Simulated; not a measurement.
# HfIr3: relaxation and properties, part 3 of 3

This session takes HfIr3 and sets out to find the equilibrium cell, see whether it has a gap, which orbitals make up the states near it and how charge is shared and compare with the cell as listed.

DFT PBE, scalar-relativistic, plane waves, PAW. The steps go on from the part before.

### Step 5. Static run: bands, density of states and charges

Input file input.yaml:

```yaml
crystal:
  lattice:
    - [3.96778255, 0.0, 0.0]
    - [0.0, 3.96778255, 0.0]
    - [0.0, 0.0, 3.96778255]
  atoms:
    - { symbol: Hf, position: [0.0, 0.0, 0.0] }
    - { symbol: Ir, position: [0.0, 0.5, 0.5] }
    - { symbol: Ir, position: [0.5, 0.0, 0.5] }
    - { symbol: Ir, position: [0.5, 0.5, 0.0] }
basis:
  ecutwfc: 420
kpoints:
  mp_grid: { grid: [10, 10, 10] }
  band_path:
    path:
      - [[0.0, 0.0, 0.0], [0.0, 0.5, 0.0], [0.5, 0.5, 0.0], [0.0, 0.0, 0.0], [0.5, 0.5, 0.5], [0.0, 0.5, 0.0]]
      - [[0.5, 0.5, 0.5], [0.5, 0.5, 0.0]]
    npoints: 14
hamiltonian:
  xc: pbe
scf:
  occupations: { method: gaussian, width: 0.1 }
  n_extra_bands: 10
output:
  forces: true
  stress: true
  eigenvalues: true
  populations: true
  dos: { projected: true, de: 0.02, nscf_kmesh: { grid: [15, 15, 15] } }
  bader: true
```

Started as:

```sh
> dft run input.yaml --threads 1 --pin off --max-ram 2560MiB --backend cpu --events-out ev --progress --plain --runs-dir out
```

What it wrote:

```text
Warning: RAYON_NUM_THREADS=1 ignored (pool sized by the plan → 1); use --threads N
scf.n_extra_bands = 10 over 39 filled bands (N_el = 77.0): the run solves 49 bands
Engine: dft, aarch64-unknown-linux-gnu
Pseudopotentials: kind: paw
Pseudopotential: Hf, paw, valence charge 26, recommended cutoff 420 eV (normal), Hf.paw
Pseudopotential: Ir, paw, valence charge 17, recommended cutoff 420 eV (normal), Ir.paw
Functional definition: PBE
  parameter kappa = 0.804
  parameter beta = 0.06672455060314922
  exchange = pbe_x(kappa = kappa, mu = beta*pi^2/3)
  correlation = pbe_c(beta = beta)
Crystal: 4 atoms, lattice volume = 62.466 Å³
Basis set: ecut = 420 eV, 1213 PW (Γ), exchange–correlation on 54×54×54 points (8 copies of the dense FFT grid, shifted against one another)
Bands: 49, of which v1, the nominal top of the filled ones, is band 39 counted from 1 (38 counted from 0)
Symmetry: 48 space group operations
Space group: Pm-3m (ITA 221), of the structure as read, at distance tolerance 4.0e-5 Å
k-points: 56 of 1000
Non-local potential: Hf, projectors of the file, l = 0: 3, l = 1: 2, l = 2: 2, l = 3: 3
Non-local potential: Ir, projectors of the file, l = 0: 3, l = 1: 2, l = 2: 2, l = 3: 1
PAW form: soft (Blöchl's): semilocal exchange-correlation on the pseudo side does not see the compensation charge
PAW one-centre angular grid: Hf, 590 points (default); XC on 64 Gauss nodes
PAW one-centre angular grid: Ir, 590 points (default); XC on 64 Gauss nodes
Initial density: superposition of atomic densities (neutral atoms: chi_scale 0, normalization atom), corrected by the library's trained network
Initial wavefunctions: pseudopotential atomic-orbital guess
Functional: x = pbe(κ = 0.804, μ = 0.2195149727645171), c = pbe(β = 0.06672455060314922)
SCF iter   1: F=—  HF=-51530.375173 eV  |F-HF|=—  |Δ(HF+E_count)|=         —  Δρ=5.30e-3  dr2=5.58e-3  ethr=1.77e-3  ⟨swp⟩=5.5  Hψ=8638  notcnv=0  defer=61
preconditioner: auto → Kerker (q_TF=auto, 2.825 Å⁻¹)  [metal: Δε(μ)=0.017 eV  Ē_g=13.548 eV  σ=0.100 eV  W_gap=0.09  n_scr=26 (ndim 8)  ℏωp=33.6 eV  f_vac=0.000  D(μ)=2.96/eV (n_scr^D=26)]
SCF iter   2: F=—  HF=-51530.377280 eV  |F-HF|=—  |Δ(HF+E_count)|=   2.11e-3  Δρ=2.67e-3  dr2=1.45e-3  ethr=7.24e-6  ⟨swp⟩=2.2  Hψ=4460  notcnv=0  defer=64
SCF iter   3: F=—  HF=-51530.377675 eV  |F-HF|=—  |Δ(HF+E_count)|=   3.95e-4  Δρ=5.26e-4  dr2=1.91e-4  ethr=1.89e-6  ⟨swp⟩=2.5  Hψ=4352  notcnv=0  defer=64
SCF iter   4: F=—  HF=-51530.377567 eV  |F-HF|=—  |Δ(HF+E_count)|=   1.08e-4  Δρ=2.97e-4  dr2=6.13e-5  ethr=2.49e-7  ⟨swp⟩=2.0  Hψ=4095  notcnv=0  defer=64
SCF iter   5: F=—  HF=-51530.377617 eV  |F-HF|=—  |Δ(HF+E_count)|=   5.00e-5  Δρ=6.49e-5  dr2=2.77e-6  ethr=7.96e-8  ⟨swp⟩=2.0  Hψ=4268  notcnv=0  defer=64
SCF iter   6: F=—  HF=-51530.377617 eV  |F-HF|=—  |Δ(HF+E_count)|=   1.59e-7  Δρ=1.86e-5  dr2=2.30e-7  ethr=3.59e-9  ⟨swp⟩=2.3  Hψ=3524  notcnv=0  defer=64
SCF iter   7: F=-51530.377617 eV  HF=-51530.377617 eV  |F-HF|=9.23e-9  |Δ(HF+E_count)|=   3.22e-9  Δρ=3.25e-6  dr2=1.02e-8  ethr=1.30e-10  ⟨swp⟩=8.2  Hψ=9719  notcnv=0
SCF 1 converged in 7 iterations: F = -51530.377617 eV  dr2 = 1.02e-8
NSCF: frozen V_eff on 86 k-points
NSCF: frozen V_eff on 120 k-points
SCF converged after 7 iterations
Free energy (F): -51530.377617 eV
Harris-Foulkes:  -51530.377617 eV  (|F-HF|=9.23e-9)
Internal energy: -51530.362672 eV  (E = F + TS)
E sigma→0 (E₀):  -51530.370145 eV
Entropy (-TS):   -0.014945 eV (-3.736 meV/atom)
Fermi energy:    23.913958 eV
--- Per-component energies (eV) ---
  E_band       = -142.133788
  E_kinetic    = 2292.947185
  E_local      = -8060.999521  (includes V_loc(G=0)·N_el)
  E_nonlocal   = -1025.213491
  E_hartree    = 3547.137504
  E_xc         = -1105.387184
  E_vxc        = -1168.327698  (∫ρ·V_xc dr)
  E_paw        = -34598.627953  (= ΣΔE_a)
  E_vpaw       = 725.187735  (= ΣTr[D̂ρ^β])
  E_aug_tail   = 0.000210  (compensation charges beyond the density's cutoff)
  E_ewald      = -12580.219422
  E_smearing   = -0.014945  (= −TS)
  E_closure    = 0.000000  (closes the sum)
  Σ components = -51530.377617   (vs F -51530.377617, Δ=0.00e0)
--- Forces (eV/Å), atoms counted from 1 ---
  atom   1  Hf     0.00000000    -0.00000000    -0.00000000
  atom   2  Ir     0.00000000     0.00000000     0.00000000
  atom   3  Ir     0.00000000    -0.00000000    -0.00000000
  atom   4  Ir     0.00000000    -0.00000000     0.00000000
  max |Σ_I F_I| component: 2.70e-28 eV/Å
--- Stress (GPa, compression-positive) ---
        0.000186       0.000000       0.000000
        0.000000       0.000186       0.000000
       -0.000000       0.000000       0.000186
  P = ⅓ Tr σ = 0.0002 GPa (0.002 kbar)
--- Band table (eV; the first three rows and the last of 56) ---
  k-point 0: bands = ["-67.9537", "-67.9122", "-67.9122", "-37.3085", "-25.0166", "-25.0166", "-25.0166", "-24.7616", "-24.7616", "-24.7616", "-24.6393", "-24.6393", "-24.6393", "-6.0248", "-6.0248", "-6.0248", "12.7598", "12.7598", "12.7598", "12.7645", "12.7645", "12.7645", "12.7697", "14.6096", "17.7952", "17.8165", "17.8165", "18.4117", "18.4117", "18.4117", "21.7472", "21.7472", "21.7472", "23.9164", "23.9164", "25.1840", "25.7436", "25.7436", "25.7436", "26.7549", "26.7549", "26.7549", "28.5665", "28.5665", "30.4633", "30.4633", "30.4633", "35.0459", "35.0459"]
  k-point 1: bands = ["-67.9528", "-67.9131", "-67.9122", "-37.3085", "-25.0113", "-25.0113", "-25.0077", "-24.7631", "-24.7631", "-24.7621", "-24.6489", "-24.6432", "-24.6432", "-6.0329", "-6.0263", "-6.0263", "12.7584", "12.7594", "12.7594", "12.7628", "12.7644", "12.7644", "12.7689", "14.7547", "17.8659", "17.9102", "17.9337", "18.4689", "18.5060", "18.5060", "21.6495", "21.8093", "21.8093", "23.7913", "23.9333", "25.0035", "25.0035", "25.0438", "25.7441", "26.0303", "27.1903", "27.1903", "28.4688", "28.6461", "30.4361", "30.4831", "30.4831", "33.7537", "35.3275"]
  k-point 2: bands = ["-67.9502", "-67.9157", "-67.9122", "-37.3086", "-24.9967", "-24.9967", "-24.9818", "-24.7681", "-24.7681", "-24.7633", "-24.6764", "-24.6531", "-24.6531", "-6.0539", "-6.0303", "-6.0303", "12.7549", "12.7582", "12.7582", "12.7584", "12.7642", "12.7642", "12.7669", "15.1782", "18.0201", "18.1999", "18.2718", "18.6356", "18.7858", "18.7858", "21.3788", "21.9752", "21.9752", "23.4355", "23.9032", "23.9032", "23.9617", "24.6414", "24.6430", "25.7453", "27.2188", "27.2188", "28.2050", "28.4036", "30.3719", "30.9527", "30.9527", "32.6587", "35.3903"]
  k-point 55: bands = ["-67.9259", "-67.9259", "-67.9259", "-37.3063", "-25.1548", "-24.9611", "-24.9611", "-24.9611", "-24.6775", "-24.6775", "-24.6309", "-24.6309", "-24.6309", "-6.0552", "-6.0552", "-6.0552", "12.7596", "12.7596", "12.7596", "12.7638", "12.7638", "12.7638", "12.7656", "17.5129", "17.5129", "17.5129", "17.9993", "20.9377", "20.9377", "20.9377", "21.6863", "21.6863", "21.6863", "22.3222", "22.3222", "23.8453", "24.6987", "24.6987", "24.6987", "25.2323", "25.2323", "25.2323", "27.7170", "27.7170", "27.7170", "29.4968", "29.4968", "33.7344", "33.7344"]
--- Löwdin populations: 4 sites ---
  site symbol       q [e]
     0     Hf     26.0904
     1     Ir     16.7702
     2     Ir     16.7702
     3     Ir     16.7702
  spilling = 0.007778 (of n_electrons = 77.000000)
--- Bader charges: 4 sites ---
  site symbol  charge [e]  shift [e]
     0     Hf      1.7944     0.0012
     1     Ir     -0.5982     0.0004
     2     Ir     -0.5981     0.0004
     3     Ir     -0.5981     0.0004
  estimated error of the sums over rays = 2.7e-4 e
```

It took 50 s on 1 thread of Arm Neoverse V1, shared host; peak memory 0.47 GiB.

Site by site:

```tsv
atom	Löwdin electrons	Bader charge (e)	Bader volume (Å³)
Hf1	26.09	+1.79	11.2
Ir2	16.77	-0.60	17.1
Ir3	16.77	-0.60	17.1
Ir4	16.77	-0.60	17.1
```

The Löwdin counts miss 0.60 of the 77 electrons, which the atomic orbitals do not span, so they are no charges.

From bands.tsv, the levels nearest the Fermi level at the path's corners, in eV from the Fermi level:

```tsv
point	band 35	band 36	band 37	band 38	band 39	band 40	band 41	band 42
Γ	0.00	1.27	1.83	1.83	1.83	2.84	2.84	2.84
X	-1.61	-1.11	-1.02	-1.02	0.34	1.83	1.99	1.99
M	-1.63	-1.55	-1.52	-1.52	-0.67	-0.62	2.87	2.87
Γ	0.00	1.27	1.83	1.83	1.83	2.84	2.84	2.84
R	-1.59	-0.07	0.79	0.79	0.79	1.32	1.32	1.32
X	-1.61	-1.11	-1.02	-1.02	0.34	1.83	1.99	1.99
R	-1.59	-0.07	0.79	0.79	0.79	1.32	1.32	1.32
M	-1.63	-1.55	-1.52	-1.52	-0.67	-0.62	2.87	2.87
```

States per cell in windows of 1 eV, from dos.tsv and pdos.tsv (zero at the Fermi level):

```
from  to  total  Hf 5d  Ir 6s  Ir 5d
  -8  -7   0.44   0.01   0.29   0.03
  -7  -6   1.21   0.13   0.58   0.36
  -6  -5   4.04   0.55   0.65   2.54
  -5  -4   4.55   0.45   0.19   3.73
  -4  -3   4.64   0.39   0.13   3.98
  -3  -2   5.30   0.43   0.28   4.37
  -2  -1   6.05   0.64   0.17   5.02
  -1   0   4.52   0.49   0.13   3.53
   0   1   1.82   0.13   0.05   1.48
   1   2   1.18   0.05   0.02   1.07
   2   3   3.00   1.38   0.30   1.07
   3   4   4.54   2.31   0.39   1.58
   4   5   1.46   0.90   0.10   0.27
   5   6   1.01   0.58   0.04   0.19
```

A further 46 or so states lie below the table's range.

### Step 6. The cell as listed, for comparison

Input file input.yaml:

```yaml
crystal:
  lattice:
    - [3.926, 0.0, 0.0]
    - [0.0, 3.926, 0.0]
    - [0.0, 0.0, 3.926]
  atoms:
    - { symbol: Hf, position: [0.0, 0.0, 0.0] }
    - { symbol: Ir, position: [0.0, 0.5, 0.5] }
    - { symbol: Ir, position: [0.5, 0.0, 0.5] }
    - { symbol: Ir, position: [0.5, 0.5, 0.0] }
basis:
  ecutwfc: 420
kpoints:
  mp_grid: { grid: [12, 12, 12] }
hamiltonian:
  xc: pbe
scf:
  occupations: { method: gaussian, width: 0.1 }
output:
  forces: true
  stress: true
  eigenvalues: true
  populations: true
```

Started as:

```sh
> dft run input.yaml --threads 1 --pin off --max-ram 2560MiB --backend cpu --events-out ev --progress --plain --runs-dir out
```

What it wrote (excerpt; [...] marks lines left out):

```text
Warning: RAYON_NUM_THREADS=1 ignored (pool sized by the plan → 1); use --threads N
[...]
[... 4 set-up lines as earlier in the session ...]
[...]
Crystal: 4 atoms, lattice volume = 60.513 Å³
[...]
  atom   4  Ir     0.00000000     0.00000000    -0.00000000
[...]
--- Stress (GPa, compression-positive) ---
        9.544174       0.000000       0.000000
       -0.000000       9.544174       0.000000
        0.000000       0.000000       9.544174
  P = ⅓ Tr σ = 9.5442 GPa (95.442 kbar)
--- Band table (eV; the first three rows and the last of 84) ---
[...]
--- Löwdin populations: 4 sites ---
  site symbol       q [e]
     0     Hf     26.1275
     1     Ir     16.7590
     2     Ir     16.7590
     3     Ir     16.7590
  spilling = 0.007734 (of n_electrons = 77.000000)
```

It took 16 s on 1 thread of Arm Neoverse V1, shared host; peak memory 0.44 GiB.

By site:

```tsv
atom	Löwdin electrons
Hf1	26.13
Ir2	16.76
Ir3	16.76
Ir4	16.76
```

The Löwdin counts miss 0.60 of the 77 electrons, which the atomic orbitals do not span, so they are no charges.

### Step 7. Summary of results

The summary covers parts 1 to 3. Changes of volume or cell count from the first structure of part 1.

| quantity | value |
| --- | --- |
| relaxed cell | a = 3.968 Å, b = 3.968 Å, c = 3.968 Å, α = 90.00°, β = 90.00°, γ = 90.00° |
| space group (0.01 Å) | Pm-3m (No. 221) |
| volume | 15.62 Å³/atom |
| formation energy (elements from runs with the same settings, not shown) | -0.77 eV/atom |
| gap | none (metal) |
| states at the Fermi level | 3.12 per eV per cell |
| Bader charges | Hf +1.79, Ir -0.60 e |
| listed cell | 14.5 meV/atom above the relaxed cell, 9.5 GPa, gap none (metal) |

In words: The cell grew by 3.2 % in volume on relaxing. PBE usually gives cells somewhat too large. There is no gap at this level. Of the projected weight within 0.25 eV of the Fermi level, the largest part is Ir 5d (81 %). Charge transfer between the atoms is strong (Bader charges up to 1.8 e). The listed cell costs 14.5 meV/atom and carries a pressure of 9.5 GPa at this level. These runs have no spin-orbit coupling; with Hf, Ir it would split and shift bands.
